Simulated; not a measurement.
# C2H3ClGeO: reading failed and doubtful runs

Aim: try 3 inputs for C2H3ClGeO as typed, read how each ends, and find what has to change.

The runs use an electronic-structure code, Gaussian basis; the settings change from run to run.

### 1 The geometry

The geometry comes from an earlier relaxation with PBE0-D4 in a triple-zeta def2 set; it is a stationary point, not always the lowest conformer.

SMILES `O=[C]1[GeH2][CH]1Cl`, 8 atoms, charge 0, spin multiplicity 1.

Atoms are counted from 1 here; the program's logs count them from 0.

Bond lengths: O1–C2 1.183 Å, C2–Ge3 2.013 Å, C2–C4 1.449 Å, Ge3–C4 2.045 Å, Ge3–H6 1.532 Å, Ge3–H7 1.533 Å, C4–Cl5 1.748 Å, C4–H8 1.092 Å. Angles: O1–C2–Ge3 139.9°, O1–C2–C4 140.2°, Ge3–C2–C4 70.3°, C2–Ge3–C4 41.8°, C2–Ge3–H6 113.9°, C2–Ge3–H7 131.8°, C4–Ge3–H6 118.3°, C4–Ge3–H7 110.6°, H6–Ge3–H7 114.3°, C2–C4–Ge3 67.9°, C2–C4–Cl5 122.9°, C2–C4–H8 110.4°, Ge3–C4–Cl5 138.3°, Ge3–C4–H8 97.5°, Cl5–C4–H8 112.0°.

### 2 Attempt 1

in.yaml reads:

```yaml
crystal:
  periodic: [false, false, false]
  atoms:
    - {symbol: O, position_ang: [-3.467492, -2.109896, 1.404483]}
    - {symbol: C, position_ang: [-1.485200, -1.463689, 0.599432]}
    - {symbol: Ge, position_ang: [1.524160, 0.629764, 1.616690]}
    - {symbol: C, position_ang: [-0.403691, -0.263987, -1.611021]}
    - {symbol: Cl, position_ang: [-2.231784, 1.268991, -3.896181]}
    - {symbol: H, position_ang: [0.835055, 3.081410, 2.992303]}
    - {symbol: H, position_ang: [4.368312, 0.228477, 1.246231]}
    - {symbol: H, position_ang: [1.034876, -1.478785, -2.457384]}
basis:
  gaussian: {orbitals: def2-mTZVPP}
hamiltonian: {xc: {name: wB97X-V}}
output: {forces: true}
```

Started as:

```console
$ dft run in.yaml --threads 4 --pin off --events-out ev --progress --plain --max-ram 10444MiB
```

The program printed:

```text
Functional definition: wB97X-V
  name "wB97X-V"
  cite "Mardirossian & Head-Gordon, Phys. Chem. Chem. Phys. 16, 9904 (2014) doi:10.1039/C3CP54374A"
  cite "Becke, J. Chem. Phys. 107, 8554 (1997) doi:10.1063/1.475007"
  cite "Vydrov & Van Voorhis, J. Chem. Phys. 133, 244103 (2010) doi:10.1063/1.3521275"
  parameter omega = 0.3/bohr
  parameter cx = 0.167
  parameter cx1 = 0.603
  parameter cx2 = 1.194
  parameter css0 = 0.556
  parameter css1 = -0.257
  parameter cos0 = 1.219
  parameter cos1 = -1.850
  parameter b = 6.0
  parameter c = 0.01
  exchange = spin_sum(e_x_unif_sr(omega)*poly(b97_u_x, 1 - cx, cx1, cx2)) + cx*exact_x_sr(omega) + exact_x_lr(omega)
  correlation = spin_sum(e_c_pw_same_spin*poly(b97_u_same, css0, css1))
      + integral(e_c_pw_opposite_spin*poly(b97_u_opposite, cos0, cos1)) + vv10(b, c)
1287 factors; integrals over basis functions are off by at most 4.8e-4 eV
319 factors; integrals over basis functions are off by at most 1.8e-5 eV
mean field evaluation 1: about -73133.7772 eV, gradient 9.8e1 eV
mean field evaluation 2: about -72417.7224 eV, gradient 3.1e2 eV
mean field evaluation 4: about -73080.5048 eV, gradient 1.5e2 eV
mean field evaluation 8: about -73170.2671 eV, gradient 2.5e0 eV
mean field evaluation 16: about -73170.3328 eV, gradient 2.4e-5 eV
mean field evaluation 32: about -73170.0746 eV, gradient 2.8e0 eV
mean field -73170.33276933 eV, -2688.9601326400 hartree, gradient 2.4e-5 eV, S^2 0.000000; 6 other end points of the search recorded, 0 dependent functions left out
the calculation of the forces begins
reference -73170.33276701 eV, -2688.9601325547 hartree; 36, 36 occupied and 104, 104 virtual orbitals, 1287 factors
Total energy: -73170.33276701 eV, -2688.9601325547 hartree
Atom 0 at    -3.467492    -2.109896     1.404483 Å, force     5.950243     1.966488    -2.330364 eV/Å
Atom 1 at    -1.485200    -1.463689     0.599432 Å, force    -5.693764    -1.793513     1.979724 eV/Å
Atom 2 at     1.524160     0.629764     1.616690 Å, force     1.438099     1.526090     0.598325 eV/Å
Atom 3 at    -0.403691    -0.263987    -1.611021 Å, force     1.489682    -1.348906    -2.122214 eV/Å
Atom 4 at    -2.231784     1.268991    -3.896181 Å, force     1.080017    -0.929971     1.208043 eV/Å
Atom 5 at     0.835055     3.081410     2.992303 Å, force     0.710436    -2.021116    -1.105736 eV/Å
Atom 6 at     4.368312     0.228477     1.246231 Å, force    -2.327139     0.432048     0.380811 eV/Å
Atom 7 at     1.034876    -1.478785    -2.457384 Å, force    -2.647574     2.168880     1.391411 eV/Å
Dipole moment:     1.235090    -0.604141     0.650700 e Å
```

Run time: 8.5 s. Hardware: 4 threads of Intel Xeon Platinum 8488C, shared host; peak memory 0.45 GiB.

**Diagnosis.** It ended without an error, which proves nothing about the input. The coordinates are in bohr but typed as ångström. The shortest distance is 2.06 Å (C4–H8), against 1.09 Å in the relaxed molecule. Its energy is no property of the relaxed molecule. Cure: take the coordinates from the file in ångström.

### 3 Attempt 2

in.yaml reads:

```yaml
crystal:
  periodic: [false, false, false]
  atoms:
    - {symbol: O, position_ang: [-1.834917, -1.116509, 0.743220]}
    - {symbol: C, position_ang: [-0.785934, -0.774551, 0.317205]}
    - {symbol: Ge, position_ang: [0.806550, 0.333257, 0.855515]}
    - {symbol: C, position_ang: [-0.213624, -0.139696, -0.852515]}
    - {symbol: Cl, position_ang: [-1.181009, 0.671521, -2.061769]}
    - {symbol: H, position_ang: [0.441892, 1.630611, 1.583458]}
    - {symbol: H, position_ang: [2.311610, 0.120905, 0.659477]}
    - {symbol: H, position_ang: [0.547633, -0.782539, -1.300391]}
basis:
  gaussian: {orbitals: x2c-TZVPPall}
hamiltonian: {xc: {name: wB97M-V}, dispersion: d4}
```

The command is unchanged.

The program printed:

```text
Error: invalid value for `hamiltonian.dispersion`: no damping is tabulated for this functional; type it, or the functional that lends it
```

Run time: 0.05 s. Hardware: 4 threads of Intel Xeon Platinum 8488C, shared host.

Diagnosis: Refused before any calculation. The dispersion term doesn't go with the functional. To mend it, leave the dispersion key out, since this functional holds its own nonlocal correlation.

### 4 Attempt 3

in.yaml reads:

```yaml
crystal:
  periodic: [false, false, false]
  atoms:
    - {symbol: O, position_ang: [-3.467492, -2.109896, 1.404483]}
    - {symbol: C, position_ang: [-1.485200, -1.463689, 0.599432]}
    - {symbol: Ge, position_ang: [1.524160, 0.629764, 1.616690]}
    - {symbol: C, position_ang: [-0.403691, -0.263987, -1.611021]}
    - {symbol: Cl, position_ang: [-2.231784, 1.268991, -3.896181]}
    - {symbol: H, position_ang: [0.835055, 3.081410, 2.992303]}
    - {symbol: H, position_ang: [4.368312, 0.228477, 1.246231]}
    - {symbol: H, position_ang: [1.034876, -1.478785, -2.457384]}
basis:
  gaussian: {orbitals: cc-pVTZ}
hamiltonian: {xc: {name: B97}}
output: {forces: true}
```

Same command.

The program printed:

```text
Functional definition: B97
  name "B97"
  cite "Becke, J. Chem. Phys. 107, 8554 (1997) doi:10.1063/1.475007"
  parameter cx = 0.1943
  parameter cx0 = 0.8094
  parameter cx1 = 0.5073
  parameter cx2 = 0.7481
  parameter css0 = 0.1737
  parameter css1 = 2.3487
  parameter css2 = -2.4868
  parameter cos0 = 0.9454
  parameter cos1 = 0.7471
  parameter cos2 = -4.5961
  exchange = spin_sum(e_x_unif_s*poly(b97_u_x, cx0, cx1, cx2)) + cx*exact_x
  correlation = spin_sum(e_c_pw_same_spin*poly(b97_u_same, css0, css1, css2))
      + integral(e_c_pw_opposite_spin*poly(b97_u_opposite, cos0, cos1, cos2))
1370 factors; their error is unknown
mean field evaluation 1: about -73135.6912 eV, gradient 1.0e2 eV
mean field evaluation 2: about -72341.5799 eV, gradient 3.1e2 eV
mean field evaluation 4: about -72883.2420 eV, gradient 1.5e2 eV
mean field evaluation 8: about -73174.2084 eV, gradient 2.9e1 eV
mean field evaluation 16: about -73178.0741 eV, gradient 1.4e-4 eV
mean field evaluation 32: about -73177.5506 eV, gradient 1.2e1 eV
mean field evaluation 64: about -73177.4899 eV, gradient 2.7e0 eV
mean field -73178.07413585 eV, -2689.2446226123 hartree, gradient 1.4e-5 eV, S^2 0.000000; 10 other end points of the search recorded, 0 dependent functions left out
the calculation of the forces begins
reference -73178.07417168 eV, -2689.2446239289 hartree; 36, 36 occupied and 173, 173 virtual orbitals, 1370 factors
Total energy: -73178.07417168 eV, -2689.2446239289 hartree
Atom 0 at    -3.467492    -2.109896     1.404483 Å, force     5.479133     1.831753    -2.222012 eV/Å
Atom 1 at    -1.485200    -1.463689     0.599432 Å, force    -4.908049    -1.418855     1.549714 eV/Å
Atom 2 at     1.524160     0.629764     1.616690 Å, force     0.958213     1.121043     0.321384 eV/Å
Atom 3 at    -0.403691    -0.263987    -1.611021 Å, force     1.136445    -1.485641    -1.251253 eV/Å
Atom 4 at    -2.231784     1.268991    -3.896181 Å, force     0.810519    -0.664965     0.901904 eV/Å
Atom 5 at     0.835055     3.081410     2.992303 Å, force     0.507669    -1.514351    -0.815214 eV/Å
Atom 6 at     4.368312     0.228477     1.246231 Å, force    -1.728556     0.291332     0.284407 eV/Å
Atom 7 at     1.034876    -1.478785    -2.457384 Å, force    -2.255374     1.839683     1.231069 eV/Å
Dipole moment:     1.344521    -0.265803     0.893878 e Å
```

Wall time 11 s (4 threads of Intel Xeon Platinum 8488C, shared host); peak memory 0.67 GiB.

What is wrong: The run converged, but a converged run isn't a right one. The coordinates are in bohr but typed as ångström. The shortest distance is 2.06 Å (C4–H8), against 1.09 Å in the relaxed molecule. Its energy is no property of the relaxed molecule. Fix: take the coordinates from the file in ångström.

### 5 How the tries ended

```csv
attempt,level,ended,cause,time
1,wB97X-V/def2-mTZVPP,converged,the coordinates are in bohr but typed as ångström,8.5 s
2,wB97M-V/x2c-TZVPPall,refused,the dispersion term doesn't go with the functional,0.05 s
3,B97/cc-pVTZ,converged,the coordinates are in bohr but typed as ångström,11 s
```

2 converged, 1 refused. A refusal costs next to no computing time. The dangerous case is the input that converges on a wrong geometry, charge, spin, basis or grid: often only a look at the input shows it.
